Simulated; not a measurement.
# BiPd: stress in a strained cell

BiPd is deformed so: equal xx and yy strain of -2 %. What stress and forces result, by LAPW, PAW and all-electron datasets made for the crystal?

Computed with an electronic-structure code (DFT PBEsol, scalar-relativistic, unless a step's input says otherwise).

### Step 1. The starting structure

Symmetry: P6_3/mmc, No. 194, hexagonal system. Conventional cell: a = 4.230 Å, b = 4.230 Å, c = 5.690 Å, α = 90.00°, β = 90.00°, γ = 120.00°. Around Bi (site symmetry -6m2) lie 6 Pd at 2.83 Å. Around Pd (site symmetry -3m) lie 6 Bi at 2.83 Å and 2 Pd at 2.85 Å.

Structure file:

```xyz
4
Lattice="4.2300 0.0000 0.0000 -2.1150 3.6633 0.0000 0.0000 0.0000 5.6900" Properties=species:S:1:pos:R:3 pbc="T T T"
Bi    0.0000    2.4422    1.4225
Bi    2.1150    1.2211    4.2675
Pd    0.0000    0.0000    0.0000
Pd    0.0000    0.0000    2.8450
```

Atoms are numbered in the order of the input: Bi1, Bi2, Pd3, Pd4.

### Step 2. The deformed structure

Space group P6_3/mmc before, P6_3/mmc after.

### Step 3. LAPW, all electrons

Contents of input.yaml:

```yaml
crystal:
  lattice:
    - [4.1454010787, 0.0, 0.0]
    - [-2.0727005394, 3.5900226431, 0.0]
    - [0.0, 0.0, 5.69]
  atoms:
    - { symbol: Bi, position: [0.3333333333, 0.6666666667, 0.25] }
    - { symbol: Bi, position: [0.6666666667, 0.3333333333, 0.75] }
    - { symbol: Pd, position: [0.0, 0.0, 0.0] }
    - { symbol: Pd, position: [0.0, 0.0, 0.5] }
kpoints:
  mp_grid: { grid: [9, 9, 6] }
  band_path:
    path:
      - [0.0, 0.0, 0.0]
      - [0.5, 0.0, 0.0]
      - [0.3333333333, 0.3333333333, 0.0]
      - [0.0, 0.0, 0.0]
      - [0.0, 0.0, 0.5]
      - [0.5, 0.0, 0.5]
      - [0.3333333333, 0.3333333333, 0.5]
      - [0.0, 0.0, 0.5]
      - [0.5, 0.0, 0.5]
    npoints: 5
scf:
  occupations: { method: fermi_dirac, width: 0.03 }
hamiltonian:
  xc: pbesol
  pseudopotentials: { kind: all_electron, lapw: { basis_error: 0.0005 } }
output:
  forces: true
  stress: true
  eigenvalues: true
```

On the command line:

```
$ dft run input.yaml --threads 1 --pin off --max-ram 4096MiB --backend cpu --events-out ev --progress --plain --runs-dir out
```

The log of the run:

```text
LAPW: plane waves up to 8.647 Å⁻¹, error target 5.0e-4 eV per atom; small_component_spin mean_spin; Pd in spheres of 1.379 Å, 28 of its electrons in bands, Dirac shells []; Bi in spheres of 1.406 Å, 37 of its electrons in bands, Dirac shells []
Engine: dft
Pseudopotentials: kind: all_electron
Pseudopotential: Bi, LAPW, valence charge 37, Koelling and Harmon's equation, gaussian nucleus
Pseudopotential: Pd, LAPW, valence charge 28, Koelling and Harmon's equation, gaussian nucleus
Functional definition: PBEsol
  exchange = pbesol_x
  correlation = pbesol_c
Crystal: 4 atoms, lattice volume = 84.679 Å³
Basis set: ecut = 284.8900777662037 eV, 915 PW (Γ), exchange–correlation at level 2
Bands: 78, of which v1, the nominal top of the filled ones, is band 65 counted from 1 (64 counted from 0)
Symmetry: 24 space group operations
Space group: P63/mmc (ITA 194), of the structure as read, at distance tolerance 4.4e-5 Å
k-points: 48 of 486
Non-local potential: Bi, projectors of the file, none
Non-local potential: Pd, projectors of the file, none
Initial density: superposition of atomic densities (chi_scale 0.1, normalization cell, long waves kept (reshape's long-wave potential 0.00 eV rms))
Initial wavefunctions: plane waves of lowest kinetic energy (no species holds an atomic orbital)
Functional: x = pbesol(κ = 0.804, μ = 0.12345679012345678), c = pbesol(β = 0.046)
iter 1 solved again at ethr=3.29e-3 eV; its pass at ethr=1.00e-1 eV (dr2=4.28e0 eV) is discarded
SCF iter   1: F=—  HF=-1445588.546326 eV  |F-HF|=—  |Δ(HF+E_count)|=         —  Δρ=5.57e-2  dr2=4.29e0  ethr=3.29e-3  ⟨swp⟩=2.0  Hψ=22300  notcnv=0
preconditioner: auto → LDOS  [metal: Δε(μ)=0.053 eV  Ē_g=18.653 eV  σ=0.030 eV  W_gap=0.39  n_scr=34 (ndim 8)  ℏωp=28.5 eV  f_vac=0.087  D(μ)=1.93/eV (n_scr^D=8)  β→1.0]
iter 2 solved again at ethr=2.95e-4 eV; its pass at ethr=3.29e-3 eV (dr2=3.83e-1 eV) is discarded
SCF iter   2: F=—  HF=-1445587.401669 eV  |F-HF|=—  |Δ(HF+E_count)|=    1.14e0  Δρ=1.95e-2  dr2=3.83e-1  ethr=2.95e-4  ⟨swp⟩=2.0  Hψ=19018  notcnv=0
SCF iter   3: F=—  HF=-1445585.176926 eV  |F-HF|=—  |Δ(HF+E_count)|=    2.22e0  Δρ=3.35e-3  dr2=6.86e-3  ethr=2.95e-4  ⟨swp⟩=3.0  Hψ=11411  notcnv=0
SCF iter   4: F=—  HF=-1445585.137626 eV  |F-HF|=—  |Δ(HF+E_count)|=         —  Δρ=1.01e-3  dr2=6.89e-4  ethr=5.27e-6  ⟨swp⟩=3.0  Hψ=10976  notcnv=0
the basis was enlarged: its passes take 496.4 KiB over the memory plan, 1 of 1 planned eigensolver slots
SCF iter   5: F=—  HF=-1445585.137660 eV  |F-HF|=—  |Δ(HF+E_count)|=   3.39e-5  Δρ=3.97e-4  dr2=1.08e-4  ethr=5.30e-7  ⟨swp⟩=2.0  Hψ=10657  notcnv=0
SCF iter   6: F=—  HF=-1445585.137597 eV  |F-HF|=—  |Δ(HF+E_count)|=   6.28e-5  Δρ=1.58e-4  dr2=1.65e-5  ethr=8.29e-8  ⟨swp⟩=2.0  Hψ=10654  notcnv=0
SCF iter   7: F=—  HF=-1445585.137603 eV  |F-HF|=—  |Δ(HF+E_count)|=   5.91e-6  Δρ=3.14e-5  dr2=6.82e-7  ethr=1.27e-8  ⟨swp⟩=2.0  Hψ=10654  notcnv=0
SCF iter   8: F=-1445585.137603 eV  HF=-1445585.137603 eV  |F-HF|=9.55e-9  |Δ(HF+E_count)|=   3.57e-7  Δρ=3.62e-6  dr2=1.28e-8  ethr=5.25e-10  ⟨swp⟩=2.6  Hψ=10706  notcnv=0
SCF 1 converged in 8 iterations: F = -1445585.137603 eV  dr2 = 1.28e-8
NSCF: frozen V_eff on 41 k-points
SCF converged after 8 iterations
Free energy (F): -1445585.137603 eV
Harris-Foulkes:  -1445585.137603 eV  (|F-HF|=9.55e-9)
Internal energy: -1445585.129269 eV  (E = F + TS)
E sigma→0 (E₀):  -1445585.133436 eV
Entropy (-TS):   -0.008334 eV (-2.084 meV/atom)
Fermi energy:    19.441944 eV
--- Per-component energies (eV) ---
  E_band       = -11366.629217
  E_kinetic    = 1642014.894663
  E_xc         = -29015.896119
  E_electrostatic = -3058584.127813  (all electrons and nuclei)
  E_smearing   = -0.008334  (= −TS)
  E_closure    = 0.000000  (closes the sum)
  E_atoms      = -1445566.458841  (free atoms, spherical and without spin; not in F)
  Σ components = -1445585.137603   (vs F -1445585.137603, Δ=0.00e0)
  Basis errors (estimates in eV, not in F): energy 1.6e-4 per atom: plane waves 1.5e-4 (8.0e-5 summed), levels above the bands 1.8e-161, relativity 1.7e-8, radial functions 1.8e-5, core shells 5.5e-7; eigenvalues (radial functions only) 1.0e-6; not estimated: angular momenta, meshes, grids; target (lapw.basis_error) 5.0e-4; muffin-tin radii Pd 1.379 Å, Bi 1.406 Å
--- Forces (eV/Å), atoms counted from 1 ---
  atom   1  Bi    -0.00000000    -0.00000000     0.00000000
  atom   2  Bi    -0.00000000     0.00000000     0.00000000
  atom   3  Pd    -0.00000000     0.00000000     0.00000000
  atom   4  Pd     0.00000000    -0.00000000     0.00000000
  max |Σ_I F_I| component: 2.31e-18 eV/Å
--- Stress (GPa, compression-positive) ---
        5.667604       0.000000       0.000000
        0.000000       5.667604       0.000000
        0.000000       0.000000       3.565329
  P = ⅓ Tr σ = 4.9668 GPa (49.668 kbar)
--- Band table (eV; the first three rows and the last of 48) ---
  k-point 0: bands = ["-305.4795", "-305.4795", "-305.4795", "-305.4795", "-305.4431", "-305.4431", "-305.4431", "-305.4431", "-305.4324", "-305.4324", "-133.7955", "-133.7955", "-128.9364", "-128.9364", "-128.9359", "-128.9359", "-128.9359", "-128.9359", "-128.9345", "-128.9345", "-128.9345", "-128.9345", "-128.9315", "-128.9315", "-128.9315", "-128.9315", "-72.0090", "-72.0085", "-72.0002", "-72.0002", "-72.0000", "-72.0000", "-65.1737", "-65.1617", "-31.0209", "-30.9749", "-30.9749", "-30.9597", "-30.9597", "-30.8622", "-3.4765", "-3.4765", "-3.4358", "-3.4358", "-3.4236", "-3.4236", "-3.4209", "-3.4077", "-3.3839", "-3.3839", "6.2536", "9.0489", "13.4412", "14.4684", "14.4684", "14.9206", "15.7962", "15.7962", "16.3263", "16.3263", "17.1574", "17.1574", "19.3243", "20.4042", "20.4042", "22.4357", "22.5468", "22.8341", "22.8341", "23.5380", "25.8117", "25.8117", "27.5931", "27.8510", "27.8510", "28.2696", "29.2710", "30.4106"]
  k-point 1: bands = ["-305.4795", "-305.4795", "-305.4795", "-305.4795", "-305.4431", "-305.4431", "-305.4431", "-305.4431", "-305.4324", "-305.4324", "-133.7955", "-133.7955", "-128.9364", "-128.9364", "-128.9359", "-128.9359", "-128.9359", "-128.9359", "-128.9345", "-128.9345", "-128.9345", "-128.9345", "-128.9315", "-128.9315", "-128.9315", "-128.9315", "-72.0090", "-72.0085", "-72.0002", "-72.0002", "-72.0000", "-72.0000", "-65.1729", "-65.1625", "-31.0103", "-30.9739", "-30.9739", "-30.9607", "-30.9607", "-30.8729", "-3.4726", "-3.4726", "-3.4373", "-3.4373", "-3.4221", "-3.4221", "-3.4198", "-3.4084", "-3.3879", "-3.3879", "6.3739", "8.7095", "13.9047", "14.5669", "14.5669", "15.0461", "15.8616", "15.8616", "16.1772", "16.1772", "16.9887", "16.9887", "19.0111", "20.6868", "20.6868", "21.3058", "22.7505", "22.7505", "22.7832", "24.5284", "25.8284", "25.8284", "27.3066", "27.4668", "27.4668", "27.9341", "29.0184", "30.6950"]
  k-point 2: bands = ["-305.4795", "-305.4795", "-305.4795", "-305.4795", "-305.4431", "-305.4431", "-305.4431", "-305.4431", "-305.4324", "-305.4324", "-133.7955", "-133.7955", "-128.9364", "-128.9364", "-128.9359", "-128.9359", "-128.9359", "-128.9359", "-128.9345", "-128.9345", "-128.9345", "-128.9345", "-128.9315", "-128.9315", "-128.9315", "-128.9315", "-72.0089", "-72.0086", "-72.0001", "-72.0001", "-72.0001", "-72.0001", "-65.1707", "-65.1647", "-30.9815", "-30.9711", "-30.9711", "-30.9635", "-30.9635", "-30.9021", "-3.4627", "-3.4627", "-3.4422", "-3.4422", "-3.4175", "-3.4175", "-3.4170", "-3.4104", "-3.3979", "-3.3979", "6.7277", "8.0022", "14.8512", "14.8512", "14.8725", "15.3514", "15.7767", "15.7767", "16.0477", "16.0477", "16.6564", "16.6564", "18.4803", "19.7256", "21.3189", "21.3189", "22.4765", "22.4765", "23.6074", "25.2892", "25.9300", "25.9300", "26.5660", "26.7730", "26.7730", "26.7927", "30.2421", "31.4739"]
  k-point 47: bands = ["-305.4795", "-305.4795", "-305.4795", "-305.4795", "-305.4431", "-305.4431", "-305.4431", "-305.4431", "-305.4324", "-305.4324", "-133.7955", "-133.7955", "-128.9364", "-128.9364", "-128.9359", "-128.9359", "-128.9359", "-128.9359", "-128.9345", "-128.9345", "-128.9345", "-128.9345", "-128.9315", "-128.9315", "-128.9315", "-128.9315", "-72.0087", "-72.0087", "-72.0002", "-72.0002", "-72.0001", "-72.0001", "-65.1676", "-65.1676", "-30.9691", "-30.9691", "-30.9684", "-30.9684", "-30.9416", "-30.9416", "-3.4545", "-3.4545", "-3.4359", "-3.4359", "-3.4145", "-3.4145", "-3.4117", "-3.4117", "-3.3758", "-3.3758", "8.3170", "8.3170", "14.2255", "14.2255", "15.0931", "15.0931", "15.4708", "15.4708", "16.3712", "16.3712", "16.4485", "16.4485", "17.2023", "17.2023", "17.7483", "17.7483", "23.5363", "23.5363", "25.6451", "25.6451", "26.7867", "26.7867", "28.6099", "28.6099", "28.6667", "28.6667", "30.0472", "30.0472"]
```

Wall time 54 s (1 thread of Intel Xeon 6975P-C (Granite Rapids), shared host); peak memory 0.89 GiB.

Result: pressure 4.97 GPa; no gap.

### Step 4. PAW with frozen cores

Contents of input.yaml:

```yaml
crystal:
  lattice:
    - [4.1454010787, 0.0, 0.0]
    - [-2.0727005394, 3.5900226431, 0.0]
    - [0.0, 0.0, 5.69]
  atoms:
    - { symbol: Bi, position: [0.3333333333, 0.6666666667, 0.25] }
    - { symbol: Bi, position: [0.6666666667, 0.3333333333, 0.75] }
    - { symbol: Pd, position: [0.0, 0.0, 0.0] }
    - { symbol: Pd, position: [0.0, 0.0, 0.5] }
kpoints:
  mp_grid: { grid: [9, 9, 6] }
scf:
  occupations: { method: fermi_dirac, width: 0.03 }
hamiltonian:
  xc: pbesol
  pseudopotentials: { kind: paw }
output:
  forces: true
  stress: true
  eigenvalues: true
  efg: { contact_densities: true }
```

On the command line:

```
$ dft run input.yaml --threads 1 --pin off --max-ram 4096MiB --backend cpu --events-out ev --progress --plain --runs-dir out
```

The log of the run:

```text
Pd, Bi: output.efg is read without spin–orbit coupling, which moves field gradients at and beside such atoms by some per cent and up to a factor of two; PAW files take it under magnetization.noncollinear and magnetization.spin_orbit
[... 1 set-up line as earlier in the session ...]
Pseudopotentials: kind: paw
Pseudopotential: Bi, paw, valence charge 15, recommended cutoff 420 eV (normal)
Pseudopotential: Pd, paw, valence charge 18, recommended cutoff 420 eV (normal)
[... 3 set-up lines as earlier in the session ...]
Crystal: 4 atoms, lattice volume = 84.679 Å³
Basis set: ecut = 420 eV, 1639 PW (Γ), exchange–correlation on 60×60×80 points (8 copies of the dense FFT grid, shifted against one another)
Bands: 40, of which v1, the nominal top of the filled ones, is band 33 counted from 1 (32 counted from 0)
[... 2 set-up lines as earlier in the session ...]
k-points: 48 of 486
Non-local potential: Bi, projectors of the file, l = 0: 2, l = 1: 2, l = 2: 2, l = 3: 2
Non-local potential: Pd, projectors of the file, l = 0: 2, l = 1: 2, l = 2: 2, l = 3: 1
PAW form: soft (Blöchl's): semilocal exchange-correlation on the pseudo side does not see the compensation charge
PAW frozen core: Bi, regenerated for the run's functional, and the local potential with it (the file was generated under x = pbe(κ = 0.804, μ = 0.2195149727645171), c = pbe(β = 0.06672455060314922))
PAW frozen core: Pd, regenerated for the run's functional, and the local potential with it (the file was generated under x = pbe(κ = 0.804, μ = 0.2195149727645171), c = pbe(β = 0.06672455060314922))
PAW one-centre angular grid: Bi, 590 points (default); XC on 64 Gauss nodes
PAW one-centre angular grid: Pd, 590 points (default); XC on 64 Gauss nodes
Initial density: superposition of atomic densities (neutral atoms: chi_scale 0, normalization atom), corrected by the library's trained network
Initial wavefunctions: pseudopotential atomic-orbital guess
[... 1 set-up line as earlier in the session ...]
SCF iter   1: F=—  HF=-38298.534103 eV  |F-HF|=—  |Δ(HF+E_count)|=         —  Δρ=6.95e-3  dr2=4.33e-2  ethr=1.77e-3  ⟨swp⟩=6.7  Hψ=7740  notcnv=0  defer=4
preconditioner: auto → LDOS  [metal: Δε(μ)=0.073 eV  Ē_g=16.071 eV  σ=0.030 eV  W_gap=0.44  n_scr=22 (ndim 8)  ℏωp=28.5 eV  f_vac=0.011  D(μ)=2.87/eV (n_scr^D=22)  β→1.0]
SCF iter   2: F=—  HF=-38298.530396 eV  |F-HF|=—  |Δ(HF+E_count)|=   3.71e-3  Δρ=4.72e-3  dr2=1.42e-2  ethr=6.56e-5  ⟨swp⟩=2.0  Hψ=4031  notcnv=0  defer=97
preconditioner: auto → Resta (q_TF=auto, 2.617 Å⁻¹)  ε∞=4.1  [insulator: Δε(μ)=0.143 eV  Ē_g=16.121 eV  σ=0.030 eV  W_gap=0.56  n_scr=22 (ndim 8)  ℏωp=28.5 eV  f_vac=0.009  D(μ)=2.88/eV (n_scr^D=22)  ε∞_Penn≈4.1  β→0.5]
SCF iter   3: F=—  HF=-38298.526195 eV  |F-HF|=—  |Δ(HF+E_count)|=   4.20e-3  Δρ=7.90e-4  dr2=3.19e-4  ethr=2.15e-5  ⟨swp⟩=3.0  Hψ=3646  notcnv=0  defer=97
SCF iter   4: F=—  HF=-38298.526141 eV  |F-HF|=—  |Δ(HF+E_count)|=   5.39e-5  Δρ=1.23e-4  dr2=1.57e-5  ethr=4.84e-7  ⟨swp⟩=2.1  Hψ=3261  notcnv=0  defer=97
SCF iter   5: F=—  HF=-38298.526144 eV  |F-HF|=—  |Δ(HF+E_count)|=   2.85e-6  Δρ=3.99e-5  dr2=1.94e-6  ethr=2.38e-8  ⟨swp⟩=1.9  Hψ=2562  notcnv=0  defer=97
SCF iter   6: F=-38298.526144 eV  HF=-38298.526144 eV  |F-HF|=6.23e-9  |Δ(HF+E_count)|=   1.70e-7  Δρ=9.21e-6  dr2=6.82e-8  ethr=1.52e-10  ⟨swp⟩=8.3  Hψ=9665  notcnv=0
SCF 1 converged in 6 iterations: F = -38298.526144 eV  dr2 = 6.82e-8
SCF converged after 6 iterations
Free energy (F): -38298.526144 eV
Harris-Foulkes:  -38298.526144 eV  (|F-HF|=6.23e-9)
Internal energy: -38298.517811 eV  (E = F + TS)
E sigma→0 (E₀):  -38298.521978 eV
Entropy (-TS):   -0.008332 eV (-2.083 meV/atom)
Fermi energy:    15.824988 eV
--- Per-component energies (eV) ---
  E_band       = -486.836541
  E_kinetic    = 1642.378599
  E_local      = -7254.166933  (includes V_loc(G=0)·N_el)
  E_nonlocal   = 1565.014432
  E_hartree    = 2757.226569
  E_xc         = -638.021268
  E_vxc        = -713.802442  (∫ρ·V_xc dr)
  E_paw        = -28393.602957  (= ΣΔE_a)
  E_vpaw       = -1240.730847  (= ΣTr[D̂ρ^β])
  E_aug_tail   = -0.000509  (compensation charges beyond the density's cutoff)
  E_ewald      = -7978.130297
  E_core_change = 0.784553  (= ΣΔE_core)
  E_smearing   = -0.008332  (= −TS)
  E_closure    = -0.000000  (closes the sum)
  Σ components = -38298.526144   (vs F -38298.526144, Δ=0.00e0)
--- Forces (eV/Å), atoms counted from 1 ---
  atom   1  Bi    -0.00000000     0.00000000     0.00000000
  atom   2  Bi     0.00000000     0.00000000     0.00000000
  atom   3  Pd     0.00000000     0.00000000    -0.00000000
  atom   4  Pd     0.00000000     0.00000000     0.00000000
  max |Σ_I F_I| component: 1.85e-17 eV/Å
--- Stress (GPa, compression-positive) ---
        5.664246       0.000000       0.000000
        0.000000       5.664246       0.000000
        0.000000       0.000000       3.567916
  P = ⅓ Tr σ = 4.9655 GPa (49.655 kbar)
--- PAW observables at the nuclei: V_zz in 10²¹ V/m², potentials from the cell's mean, atoms counted from 1 ---
  atom   1  Bi V_zz =    +7.573699   η = 0.0000   by run symmetry: allowed
            electrostatic potential = -17836.749232 V   contact ρ = 17883733.716247 e/Å³
  atom   2  Bi V_zz =    +7.573699   η = 0.0000   by run symmetry: allowed
            electrostatic potential = -17836.749232 V   contact ρ = 17883733.716247 e/Å³
  atom   3  Pd V_zz =    -4.868671   η = 0.0000   by run symmetry: allowed
            electrostatic potential = -7253.092926 V   contact ρ = 864344.249258 e/Å³
  atom   4  Pd V_zz =    -4.868671   η = 0.0000   by run symmetry: allowed
            electrostatic potential = -7253.092926 V   contact ρ = 864344.249258 e/Å³
--- Band table (eV; the first three rows and the last of 48) ---
  k-point 0: bands = ["-68.8006", "-68.7886", "-34.6425", "-34.5986", "-34.5986", "-34.5834", "-34.5834", "-34.4840", "-7.0878", "-7.0878", "-7.0462", "-7.0462", "-7.0342", "-7.0342", "-7.0330", "-7.0197", "-6.9954", "-6.9954", "2.6343", "5.4310", "9.8255", "10.8532", "10.8532", "11.3067", "12.1804", "12.1804", "12.7091", "12.7091", "13.5409", "13.5409", "15.7082", "16.7872", "16.7872", "18.8183", "18.9295", "19.2188", "19.2188", "19.9169", "22.1950", "22.1950"]
  k-point 1: bands = ["-68.7998", "-68.7894", "-34.6320", "-34.5976", "-34.5976", "-34.5844", "-34.5844", "-34.4947", "-7.0839", "-7.0839", "-7.0478", "-7.0478", "-7.0327", "-7.0327", "-7.0319", "-7.0204", "-6.9992", "-6.9992", "2.7547", "5.0916", "10.2889", "10.9516", "10.9516", "11.4320", "12.2458", "12.2458", "12.5602", "12.5602", "13.3723", "13.3723", "15.3949", "17.0700", "17.0700", "17.6882", "19.1351", "19.1351", "19.1661", "20.9070", "22.2118", "22.2118"]
  k-point 2: bands = ["-68.7976", "-68.7916", "-34.6031", "-34.5948", "-34.5948", "-34.5872", "-34.5872", "-34.5239", "-7.0739", "-7.0739", "-7.0529", "-7.0529", "-7.0291", "-7.0282", "-7.0282", "-7.0225", "-7.0090", "-7.0090", "3.1088", "4.3840", "11.2356", "11.2356", "11.2568", "11.7367", "12.1600", "12.1600", "12.4318", "12.4318", "13.0402", "13.0402", "14.8638", "16.1085", "17.7024", "17.7024", "18.8609", "18.8609", "19.9908", "21.6688", "22.3138", "22.3138"]
  k-point 47: bands = ["-68.7945", "-68.7945", "-34.5927", "-34.5927", "-34.5921", "-34.5921", "-34.5633", "-34.5633", "-7.0661", "-7.0661", "-7.0474", "-7.0474", "-7.0250", "-7.0250", "-7.0224", "-7.0224", "-6.9877", "-6.9877", "4.7005", "4.7005", "10.6097", "10.6097", "11.4774", "11.4774", "11.8547", "11.8547", "12.7551", "12.7551", "12.8328", "12.8328", "13.5849", "13.5849", "14.1314", "14.1314", "19.9209", "19.9209", "22.0279", "22.0279", "23.1583", "23.1583"]
```

Wall time 5 s (1 thread of Intel Xeon 6975P-C (Granite Rapids), shared host); peak memory 0.55 GiB.

Read from it: pressure 4.97 GPa; no gap; Vzz Bi1 7.57 (η = 0.00), Pd3 -4.87 (η = 0.00) (10²¹ V/m²).

(Continued in part 2 of 2.)
